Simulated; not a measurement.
# CaAlSiH: a relaxation

Aim: relax the cell and atoms of CaAlSiH.

Program: an electronic-structure code. Level of theory: DFT PBE, scalar-relativistic, plane waves, PAW. These are calculated values, not measurements.

## Step 1: The structure to begin with

It takes space group P3m1 (No. 156, trigonal). Conventional cell: a = 4.143 Å, b = 4.143 Å, c = 4.698 Å, α = 90.00°, β = 90.00°, γ = 120.00°. Ca (site symmetry 3m) has 3 H at 2.42 Å as nearest neighbours. Around Al (site symmetry 3m) lie 1 H at 1.75 Å and 3 Si at 2.45 Å. Around Si (site symmetry 3m) lie 3 Al at 2.45 Å. H (site symmetry 3m) is surrounded by 1 Al at 1.75 Å and 3 Ca at 2.42 Å.

Structure file:

```cif
data_structure
_symmetry_space_group_name_H-M 'P3m1'
_symmetry_Int_Tables_number 156
_cell_length_a 4.1433
_cell_length_b 4.1433
_cell_length_c 4.6982
_cell_angle_alpha 90.000
_cell_angle_beta 90.000
_cell_angle_gamma 120.000
_cell_volume 69.85
loop_
_atom_site_label
_atom_site_type_symbol
_atom_site_symmetry_multiplicity
_atom_site_Wyckoff_symbol
_atom_site_fract_x
_atom_site_fract_y
_atom_site_fract_z
_atom_site_occupancy
Ca1 Ca 1 a 0.00000 0.00000 0.99992 1
Al1 Al 1 c 0.66667 0.33333 0.45711 1
Si1 Si 1 b 0.33333 0.66667 0.56589 1
H1 H 1 c 0.66667 0.33333 0.08377 1
```

Source of the structure: the Materials Project (structure only).

## Step 2: Quick check of gap, pressure and forces

Contents of input.yaml:

```yaml
crystal:
  lattice:
    - [4.1432802295, 0.0, 0.0]
    - [-2.0716401148, 3.5881859337, 0.0]
    - [0.0, 0.0, 4.698226]
  atoms:
    - { symbol: Ca, position: [0.0, 0.0, 0.999921] }
    - { symbol: Al, position: [0.66666667, 0.33333333, 0.457112] }
    - { symbol: Si, position: [0.33333333, 0.66666667, 0.565892] }
    - { symbol: H, position: [0.66666667, 0.33333333, 0.083775] }
basis:
  ecutwfc: 420
kpoints:
  mp_grid: { grid: [6, 6, 4] }
hamiltonian:
  xc: pbe
scf:
  occupations: { method: gaussian, width: 0.1 }
output:
  forces: true
  stress: true
  eigenvalues: true
```

The run is started by

```
$ dft run input.yaml --threads 4 --pin off --max-ram 9216MiB --backend cpu --events-out ev --progress --plain --runs-dir out
```

The program printed, cut to the lines that bear on the results:

```text
[...]
SCF converged after 6 iterations
Free energy (F): -3007.616789 eV
[...]
E sigma→0 (E₀):  -3007.616769 eV
Entropy (-TS):   -0.000041 eV (-0.010 meV/atom)
Fermi energy:    7.009510 eV
[...]
--- Forces (eV/Å), atoms counted from 1 ---
  atom   1  Ca     0.00000000    -0.00000000    -0.00096174
  atom   2  Al     0.00000000     0.00000000     0.01113062
  atom   3  Si    -0.00000000     0.00000000    -0.00647894
  atom   4  H     -0.00000000     0.00000000    -0.00371813
[...]
--- Stress (GPa, compression-positive) ---
        0.018860       0.000000      -0.000000
        0.000000       0.018860       0.000000
       -0.000000       0.000000      -0.085606
  P = ⅓ Tr σ = -0.0160 GPa (-0.160 kbar)
--- Band table (eV; the first three rows and the last of 24) ---
  k-point 0: bands = ["-34.3571", "-15.4261", "-15.3276", "-15.3276", "-3.0878", "2.2881", "4.9609", "5.9563", "5.9563", "8.3848", "9.4481", "9.4481", "10.2784"]
[...]
```

Wall time 0.58 s (4 threads of Arm Neoverse V2, shared host); peak memory 0.34 GiB.

Read-out: pressure 0.0 GPa, largest force 0.01 eV/Å, gap on this mesh 0.37 eV. By this gap the next run takes a mesh of 12×12×8 and a smearing of 0.02 eV.

## Step 3: Full relaxation

Changes to input.yaml since step 2:

```diff
@@ -13,3 +13,3 @@
 kpoints:
-  mp_grid: { grid: [6, 6, 4] }
+  mp_grid: { grid: [12, 12, 8] }
 hamiltonian:
@@ -17,3 +17,3 @@
 scf:
-  occupations: { method: gaussian, width: 0.1 }
+  occupations: { method: gaussian, width: 0.02 }
 output:
@@ -22 +22,6 @@
   eigenvalues: true
+relax:
+  adjacent_minimum: "off"
+  f_tol: 0.005
+  max_steps: 80
+  cell: { stress_tol: 0.05 }
```

The run is started by

```
$ dft run input.yaml --threads 4 --pin off --max-ram 9216MiB --backend cpu --events-out ev --progress --plain --runs-dir out
```

The program printed, cut to the lines that bear on the results:

```text
Warning: RAYON_NUM_THREADS=4 ignored (pool sized by the plan → 4); use --threads N
[...]
Pseudopotentials: kind: paw
Pseudopotential: Ca, paw, valence charge 10, recommended cutoff 420 eV (normal), Ca.paw
Pseudopotential: Al, paw, valence charge 3, recommended cutoff 420 eV (normal), Al.paw
Pseudopotential: Si, paw, valence charge 4, recommended cutoff 420 eV (normal), Si.paw
Pseudopotential: H, paw, valence charge 1, recommended cutoff 420 eV (normal), H.paw
Functional definition: PBE
[...]
Crystal: 4 atoms, lattice volume = 69.848 Å³
Basis set: ecut = 420 eV, 1347 PW (Γ), exchange–correlation on 60×60×64 points (8 copies of the dense FFT grid, shifted against one another)
Bands: 13, of which v1, the nominal top of the filled ones, is band 9 counted from 1 (8 counted from 0)
Symmetry: 6 space group operations
Space group: P3m1 (ITA 156), of the structure as read, at distance tolerance 4.1e-5 Å
[...]
       -0.000000       0.000000       0.023926
  P = ⅓ Tr σ = -0.0078 GPa (-0.078 kbar)
--- Band table (eV; the first three rows and the last of 131) ---
  k-point 0: bands = ["-34.3573", "-15.4253", "-15.3282", "-15.3282", "-3.0894", "2.2862", "4.9603", "5.9542", "5.9542", "8.3839", "9.4477", "9.4477", "10.2787"]
[...]
--- Relaxed structure (1 steps of the walk, 1 accepted, 1 SCFs on fresh bases) ---
  F+E_penalty+E_count = -3007.62434429 eV   max|allowed force component| = 4.495e-3 eV/Å   (the final SCF, on the basis selected at the relaxed cell)
  cell:  # Å, volume = 69.8479 Å³
    - [4.143280229474124, 2.8867520734240227e-11, 0.0]
    - [-2.071640114762062, 3.588185933707976, 0.0]
    - [0.0, 0.0, 4.698226]
  atoms:
    - { symbol: Ca, position: [-6.476300983873252e-17, 2.7755575719026496e-17, 0.9999210000000002] }
    - { symbol: Al, position: [0.6666666666666666, 0.3333333333333334, 0.4571120000000002] }
    - { symbol: Si, position: [0.33333333333333337, 0.6666666666666669, 0.5658920000000001] }
    - { symbol: H, position: [0.6666666666666666, 0.3333333333333334, 0.08377500000000002] }
```

It took 5.5 s on 4 threads of Arm Neoverse V2, shared host; peak memory 0.49 GiB.

The steps of the relaxation:

| step | E - E(step 1) (eV/cell) | largest force component (eV/Å) | pressure (GPa) | volume (Å³) |
| --- | --- | --- | --- | --- |
| 1 | 0.0000 | 0.0047 | -0.01 | 69.85 |
| 2 | 0.0000 | 0.0045 | -0.01 | 69.85 |

Step 1 is the start. Step 2 repeats the geometry before it on a plane-wave basis chosen anew for that cell, so its energy need not be comparable with the rows above.

|  | before | after | change |
| --- | --- | --- | --- |
| a (Å) | 4.143 | 4.143 | 0.0 % |
| b (Å) | 4.143 | 4.143 | 0.0 % |
| c (Å) | 4.698 | 4.698 | 0.0 % |
| volume (Å³/atom) | 17.46 | 17.46 | 0.0 % |
| shortest distance (Å) | 1.754 | 1.754 | 0.0 % |
| space group (0.01 Å) | P3m1 | P3m1 | same |

The run keeps the 6 symmetry operations of the start, so it could not have lowered the symmetry.

## Step 4: Changing settings: xc_grid 1, xc lda, occupations.method tetrahedron, width left out

Contents of input.yaml:

```yaml
crystal:
  lattice:
    - [4.1432802295, 0.0, 0.0]
    - [-2.0716401148, 3.5881859337, 0.0]
    - [0.0, 0.0, 4.698226]
  atoms:
    - { symbol: Ca, position: [0.0, 0.0, 0.999921] }
    - { symbol: Al, position: [0.6666666667, 0.3333333333, 0.457112] }
    - { symbol: Si, position: [0.3333333333, 0.6666666667, 0.565892] }
    - { symbol: H, position: [0.6666666667, 0.3333333333, 0.083775] }
basis:
  ecutwfc: 420
  xc_grid: 1
kpoints:
  mp_grid: { grid: [12, 12, 8] }
hamiltonian:
  xc: lda
scf:
  occupations: { method: tetrahedron }
output:
  forces: true
  eigenvalues: true
  stress: true
```

The run is started by

```
$ dft run input.yaml --threads 4 --pin off --max-ram 9216MiB --backend cpu --events-out ev --progress --plain --runs-dir out
```

The program printed, cut to the lines that bear on the results:

```text
Warning: output.forces, output.stress, relax.cell or npt_langevin: where a Kohn–Sham band that disperses or a degenerate level is filled in part under the method tetrahedron, the forces or the stress that this run publishes need not agree with its energy (scf.occupations.method in the [...]
Warning: RAYON_NUM_THREADS=4 ignored (pool sized by the plan → 4); use --threads N
[...]
[... 5 set-up lines as earlier in the session ...]
Functional definition: SPW92
[...]
Crystal: 4 atoms, lattice volume = 69.848 Å³
Basis set: ecut = 420 eV, 1347 PW (Γ)
Bands: 13, of which v1, the nominal top of the filled ones, is band 9 counted from 1 (8 counted from 0)
[... 1 set-up line as earlier in the session ...]
[...]
SCF converged after 6 iterations
Stability not checked: this state was not tested for a lower state beside it, because cold or Methfessel-Paxton smearing, or corrected tetrahedra, fill the levels in a way that the test cannot read (fill_not_monotonic; see scf.lower_state_search)
Free energy (F): -2911.514579 eV
[...]
E sigma→0 (E₀):  -2911.514579 eV
Fermi energy:    6.697286 eV
[...]
--- Forces (eV/Å), atoms counted from 1 ---
  atom   1  Ca    -0.00000000     0.00000000    -0.01387308
  atom   2  Al     0.00000000     0.00000000     0.03422194
  atom   3  Si    -0.00000000    -0.00000000     0.02085951
  atom   4  H     -0.00000000     0.00000000    -0.04124163
[...]
--- Stress (GPa, compression-positive) ---
       -3.828724       0.000000      -0.000000
        0.000000      -3.828724       0.000000
       -0.000000       0.000000      -3.308355
  P = ⅓ Tr σ = -3.6553 GPa (-36.553 kbar)
--- Band table (eV; the first three rows and the last of 131) ---
  k-point 0: bands = ["-34.1685", "-15.4824", "-15.3844", "-15.3844", "-3.2896", "2.1246", "4.7437", "5.7338", "5.7338", "8.1027", "9.2056", "9.2056", "9.9531"]
[...]
```

It took 2.4 s on 4 threads of Arm Neoverse V2, shared host; peak memory 0.44 GiB.

| run | ending | energy change | pressure (GPa) | gap (eV) | force (eV/Å) | cycles | time |
| --- | --- | --- | --- | --- | --- | --- | --- |
| step 3 | converged | - | 0.0 | 0.38 | 0.00 | - | 5.5 s |
| variant | converged | not comparable | -3.7 | 0.26 | 0.04 | 6 | 2.4 s |

Total energies don't compare across a change of functional; the pressure goes from 0.0 to -3.7 GPa, the gap on the mesh goes from 0.38 to 0.26 eV and the largest force goes from 0.00 to 0.04 eV/Å. The numerical grids and smearing changed too.

## Step 5: Summary of results

| quantity | value |
| --- | --- |
| relaxed cell | a = 4.143 Å, b = 4.143 Å, c = 4.698 Å, α = 90.00°, β = 90.00°, γ = 120.00° |
| space group (0.01 Å) | P3m1 (No. 156) |
| volume | 17.46 Å³/atom |
| formation energy (elements from runs with the same settings, not shown) | -0.39 eV/atom |
| gap on the mesh | 0.38 eV |
| step 4, run with xc_grid 1, xc lda, occupations.method tetrahedron, width left out (against step 3) | converged; the pressure goes from 0.0 to -3.7 GPa; the gap on the mesh goes from 0.38 to 0.26 eV |

In words: The volume hardly moved (+0.0 %).

The gaps are Kohn-Sham values of a semilocal functional, not quasiparticle or optical gaps. Such gaps usually fall short of the measured ones.
